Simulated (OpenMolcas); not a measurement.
# Ag⁵⁺ among point charges: CASSCF and CASPT2 levels and susceptibility, part 2 of 2

Aim: the splitting of the states of Ag⁵⁺ in the field of 6 point charges, its lowest levels with spin-orbit coupling and its magnetic susceptibility.

OpenMolcas 26.06; ANO-RCC-VDZP, DKH2, active space 6 electrons in 5 orbitals (4d), orbitals: per spin and parity. Surroundings: 6 point charges of -1.7 e arranged as a tetragonal octahedron (D4h), 1.93 Å from the ion, with the axial distance 2.316 Å.

### 7 CASPT2: IPEA 0.25, imaginary shift 0.1 (closed shells correlated: 4s 4p)

Contents of a.inp:

```
>>> COPY JOB001 $Project.JobIph
&CASPT2
Multistate=5 1 2 3 4 5
NoMult
Frozen=8 6
IPEA=0.25
Imaginary=0.1
MaxIter=60
WThr=0.0 0.3 0.05
PrWF=0.5
NoMix
>>> COPY JOB002 $Project.JobIph
&CASPT2
Multistate=45 1 2 3 4 5 6 7 8 9 10 11 12 13 14 15 16 17 18 19 20 21 22
23 24 25 26 27 28 29 30 31 32 33 34 35 36 37 38 39 40 41 42 43 44 45
NoMult
Frozen=8 6
IPEA=0.25
Imaginary=0.1
MaxIter=60
WThr=0.0 0.3 0.05
PrWF=0.5
NoMix
>>> COPY JOB003 $Project.JobIph
&CASPT2
Multistate=50 1 2 3 4 5 6 7 8 9 10 11 12 13 14 15 16 17 18 19 20 21 22
23 24 25 26 27 28 29 30 31 32 33 34 35 36 37 38 39 40 41 42 43 44 45 46
47 48 49 50
NoMult
Frozen=8 6
IPEA=0.25
Imaginary=0.1
MaxIter=60
WThr=0.0 0.3 0.05
PrWF=0.5
NoMix
```

Started as:

```bash
$ OMP_NUM_THREADS=1 MOLCAS_MEM=1689 MOLCAS_PROJECT=a pymolcas a.inp > a.log
```

The log of the run:

```text
Orbital specifications:
      -----------------------

      Symmetry species                           1   2
                                                ag  au
      Frozen orbitals                            8   6
      Inactive orbitals                          1   3
      Active orbitals                            5   0
      Secondary orbitals                         7  13
      Deleted orbitals                           0   0
      Number of basis functions                 21  22
Type of calculation                        SS-CASPT2
      Fock operator                              state-specific
      IPEA shift                                 0.25
      Real shift                                 0.00
      Imaginary shift                            0.10
      The input orbitals will be transformed to quasi-canonical
Reference energy:       -5318.6832554251
      E2 (Non-variational):      -0.2113373373
      Shift correction:          -0.0000613840
      E2 (Variational):          -0.2113987213
      Total energy:           -5318.8946541463
      Residual norm:              0.0000000384
      Reference weight:           0.96625
      Contributions to the CASPT2 correlation energy
      Active & Virtual Only:         -0.0592947310
      One Inactive Excited:          -0.1048864706
      Two Inactive Excited:          -0.0471561356
Reference energy:       -5318.6832554251
      E2 (Non-variational):      -0.2113373373
      Shift correction:          -0.0000613840
      E2 (Variational):          -0.2113987213
      Total energy:           -5318.8946541463
      Residual norm:              0.0000000384
      Reference weight:           0.96625
      Contributions to the CASPT2 correlation energy
      Active & Virtual Only:         -0.0592947310
      One Inactive Excited:          -0.1048864706
      Two Inactive Excited:          -0.0471561356
::    CASPT2 Root  1     Total energy:  -5318.89465415
::    CASPT2 Root  2     Total energy:  -5318.89465415
::    CASPT2 Root  3     Total energy:  -5318.88614705
::    CASPT2 Root  4     Total energy:  -5318.87806652
::    CASPT2 Root  5     Total energy:  -5318.85533584
Orbital specifications:
      -----------------------

      Symmetry species                           1   2
                                                ag  au
      Frozen orbitals                            8   6
      Inactive orbitals                          1   3
      Active orbitals                            5   0
      Secondary orbitals                         7  13
      Deleted orbitals                           0   0
      Number of basis functions                 21  22
Type of calculation                        SS-CASPT2
      Fock operator                              state-specific
      IPEA shift                                 0.25
      Real shift                                 0.00
      Imaginary shift                            0.10
      The input orbitals will be transformed to quasi-canonical
Reference energy:       -5318.5881365586
      E2 (Non-variational):      -0.2149274929
      Shift correction:          -0.0000606337
      E2 (Variational):          -0.2149881266
      Total energy:           -5318.8031246852
      Residual norm:              0.0000004723
      Reference weight:           0.96607
      Contributions to the CASPT2 correlation energy
      Active & Virtual Only:         -0.0588659158
      One Inactive Excited:          -0.1094999523
      Two Inactive Excited:          -0.0465616248
Reference energy:       -5318.5881365586
      E2 (Non-variational):      -0.2149274925
      Shift correction:          -0.0000606337
      E2 (Variational):          -0.2149881262
      Total energy:           -5318.8031246848
      Residual norm:              0.0000004723
      Reference weight:           0.96607
      Contributions to the CASPT2 correlation energy
      Active & Virtual Only:         -0.0588659159
      One Inactive Excited:          -0.1094999523
      Two Inactive Excited:          -0.0465616244
::    CASPT2 Root  1     Total energy:  -5318.80312469
::    CASPT2 Root  2     Total energy:  -5318.80312468
::    CASPT2 Root  3     Total energy:  -5318.79924794
::    CASPT2 Root  4     Total energy:  -5318.79559319
::    CASPT2 Root  5     Total energy:  -5318.79559049
::    CASPT2 Root  6     Total energy:  -5318.79103262
::    CASPT2 Root  7     Total energy:  -5318.79103262
::    CASPT2 Root  8     Total energy:  -5318.78879287
::    CASPT2 Root  9     Total energy:  -5318.78879287
::    CASPT2 Root 10     Total energy:  -5318.78466186
::    CASPT2 Root 11     Total energy:  -5318.78160686
::    CASPT2 Root 12     Total energy:  -5318.78409120
::    CASPT2 Root 13     Total energy:  -5318.78409120
::    CASPT2 Root 14     Total energy:  -5318.77703644
::    CASPT2 Root 15     Total energy:  -5318.77911182
::    CASPT2 Root 16     Total energy:  -5318.77247093
::    CASPT2 Root 17     Total energy:  -5318.77247094
::    CASPT2 Root 18     Total energy:  -5318.77465848
::    CASPT2 Root 19     Total energy:  -5318.77070741
::    CASPT2 Root 20     Total energy:  -5318.77070741
::    CASPT2 Root 21     Total energy:  -5318.76243547
::    CASPT2 Root 22     Total energy:  -5318.76243547
::    CASPT2 Root 23     Total energy:  -5318.76390766
::    CASPT2 Root 24     Total energy:  -5318.76085177
::    CASPT2 Root 25     Total energy:  -5318.75607276
::    CASPT2 Root 26     Total energy:  -5318.75140354
::    CASPT2 Root 27     Total energy:  -5318.74717496
::    CASPT2 Root 28     Total energy:  -5318.74741650
::    CASPT2 Root 29     Total energy:  -5318.74386283
::    CASPT2 Root 30     Total energy:  -5318.74386283
Orbital specifications:
      -----------------------

      Symmetry species                           1   2
                                                ag  au
      Frozen orbitals                            8   6
      Inactive orbitals                          1   3
      Active orbitals                            5   0
      Secondary orbitals                         7  13
      Deleted orbitals                           0   0
      Number of basis functions                 21  22
Type of calculation                        SS-CASPT2
      Fock operator                              state-specific
      IPEA shift                                 0.25
      Real shift                                 0.00
      Imaginary shift                            0.10
      The input orbitals will be transformed to quasi-canonical
Reference energy:       -5318.5447856980
      E2 (Non-variational):      -0.2126309069
      Shift correction:          -0.0000576727
      E2 (Variational):          -0.2126885796
      Total energy:           -5318.7574742776
      Residual norm:              0.0000001940
      Reference weight:           0.96705
      Contributions to the CASPT2 correlation energy
      Active & Virtual Only:         -0.0578974858
      One Inactive Excited:          -0.1083699078
      Two Inactive Excited:          -0.0463635134
Reference energy:       -5318.5375161933
      E2 (Non-variational):      -0.2152451193
      Shift correction:          -0.0000610516
      E2 (Variational):          -0.2153061709
      Total energy:           -5318.7528223642
      Residual norm:              0.0000003264
      Reference weight:           0.96596
      Contributions to the CASPT2 correlation energy
      Active & Virtual Only:         -0.0578811187
      One Inactive Excited:          -0.1130365648
      Two Inactive Excited:          -0.0443274358
::    CASPT2 Root  1     Total energy:  -5318.75747428
::    CASPT2 Root  2     Total energy:  -5318.75282236
::    CASPT2 Root  3     Total energy:  -5318.75282236
::    CASPT2 Root  4     Total energy:  -5318.74534133
::    CASPT2 Root  5     Total energy:  -5318.74416047
::    CASPT2 Root  6     Total energy:  -5318.74145224
::    CASPT2 Root  7     Total energy:  -5318.74057720
::    CASPT2 Root  8     Total energy:  -5318.74057720
::    CASPT2 Root  9     Total energy:  -5318.73853515
::    CASPT2 Root 10     Total energy:  -5318.73308218
::    CASPT2 Root 11     Total energy:  -5318.73418999
::    CASPT2 Root 12     Total energy:  -5318.73280962
::    CASPT2 Root 13     Total energy:  -5318.73280962
::    CASPT2 Root 14     Total energy:  -5318.72678826
::    CASPT2 Root 15     Total energy:  -5318.72207215
::    CASPT2 Root 16     Total energy:  -5318.71544123
::    CASPT2 Root 17     Total energy:  -5318.71544123
::    CASPT2 Root 18     Total energy:  -5318.71649741
::    CASPT2 Root 19     Total energy:  -5318.72156775
::    CASPT2 Root 20     Total energy:  -5318.71376436
::    CASPT2 Root 21     Total energy:  -5318.71469005
::    CASPT2 Root 22     Total energy:  -5318.71469005
::    CASPT2 Root 23     Total energy:  -5318.71772011
::    CASPT2 Root 24     Total energy:  -5318.70316443
::    CASPT2 Root 25     Total energy:  -5318.70687142
::    CASPT2 Root 26     Total energy:  -5318.70687142
::    CASPT2 Root 27     Total energy:  -5318.70189168
::    CASPT2 Root 28     Total energy:  -5318.68368596
::    CASPT2 Root 29     Total energy:  -5318.68368596
::    CASPT2 Root 30     Total energy:  -5318.68264881
```

Time for this run: 3.8 s (1 thread of Intel Xeon Gold 6455B (Sapphire Rapids), shared host).

SS-CASPT2: lowest energy less the reference's lowest, -0.2114 hartree; reference weights 0.958 to 0.967.

Spin-free states, with their symmetry labels:

| state | degeneracy | E (cm-1) | free-ion L (%) |
| --- | --- | --- | --- |
| 5E | 2 | 0 | D (100) |
| 5A1 | 1 | 1867 | D (100) |
| 5B2 | 1 | 3641 | D (100) |
| 5B1 | 1 | 8629 | D (100) |
| 3E | 2 | 20088 | H (67) |
| 3B2 | 1 | 20939 | H (57) |
| 3A2 | 1 | 21741 | H (80) |
| 3A2 | 1 | 21742 | H (53) |
| 3E | 2 | 22742 | H (85) |
| 3E | 2 | 23234 | H (71) |
| 3B1 | 1 | 24141 | H (68) |
| 3E | 2 | 24266 | P (43) |
| 3A1 | 1 | 24811 | H (93) |
| 3A2 | 1 | 25359 | P (68) |
| 3B2 | 1 | 25814 | H (39) |
| 3B1 | 1 | 26336 | F (78) |
| 3E | 2 | 26816 | G (35) |
| 3E | 2 | 27203 | F (58) |
| 3B2 | 1 | 28696 | G (50) |
| 3E | 2 | 29019 | G (62) |
| 3A1 | 1 | 29366 | G (99) |
| 1A1 | 1 | 30108 | I (54) |
| 3A2 | 1 | 30415 | F (54) |
| 1E | 2 | 31128 | I (69) |

With spin-orbit coupling:

```csv
E (cm-1),Degeneracy,Label,2S+1,g
0,1,B2,5,
48,2,E,5,0.00 0.00 2.30
81,1,A1,5,
120,1,B1,5,
300,2,E,5,0.00 0.00 9.24
2340,1,A2,5,
2590,2,E,5,0.00 0.00 4.84
4100,1,A1,5,
4190,1,A2,5,
4220,1,B2,5,
4280,1,B1,5,
4970,2,E,5,0.00 0.00 2.63
5220,1,A1,5,
5550,2,E,5,0.00 0.00 4.24
5830,1,B2,5,
10510,1,B1,5,
10680,2,E,5,0.00 0.00 2.22
11080,1,A1,5,
11140,1,A2,5,
19520,1,B1,3,
19730,1,A1,3,
19810,2,E,3,0.00 0.00 0.90
20620,1,B2,3,
21890,1,A1,3,
```

Powder χT (cm³ K/mol): 0.22 at 2 K, 0.55 at 5 K, 1.10 at 10 K, 2.16 at 20 K, 3.94 at 50 K, 4.67 at 100 K, 4.88 at 150 K, 4.98 at 200 K, 5.03 at 250 K, 5.05 at 300 K.

### 8 The methods side by side

A. CASSCF
B. SS-CASPT2, IPEA 0.25, imaginary shift 0.1 (closed shells correlated: 4s 4p)

| method | ground state | first state of that spin (cm-1) | first gap with spin-orbit (cm-1) | χT at 300 K |
| --- | --- | --- | --- | --- |
| A | 5E | 5A1 1744 | 27.3 | 5.10 |
| B | 5E | 5A1 1867 | 48.2 | 5.05 |

### 9 Results

The summary covers parts 1 to 2.

```
                                            quantity                                                                        value
                                              method  SS-CASPT2, IPEA 0.25, imaginary shift 0.1 (closed shells correlated: 4s 4p)
                              spin-free ground state                                               5E, 2-fold in its orbital part
first state of the same spin within the active space                                                             5A1 at 1870 cm⁻¹
                                        lowest level                                                                    1-fold B2
                                          next level                                                                    48.2 cm⁻¹
                                         χT at 300 K                                                               5.05 cm³ K/mol
                           effective moment at 300 K                                                                      6.36 μB
```

Cost by method:

| method | time of its own steps | time with the reference |
| --- | --- | --- |
| A. CASSCF | 19 s | 19 s |
| B. SS-CASPT2, IPEA 0.25, imaginary shift 0.1, +4s 4p | 3.8 s | 23 s |

Times are of one thread on a shared host.

In words: The spin-free ground state (5E) comes to 100 % from free-ion D terms and keeps the highest spin of the shell. χT at 300 K is 5.05, against 3.01 cm³ K/mol for the spin alone, so orbital moment adds to it. An active space of the d shell alone favours high spin; real ions in strong fields can be low spin. The field of point charges can differ much from that of real complexes. With metal d orbitals alone active, the gaps between spin states are rough; where two lie within a few thousand cm-1, their order is open. Point charges carry no covalency, so the field is a model and not that of real ligands.
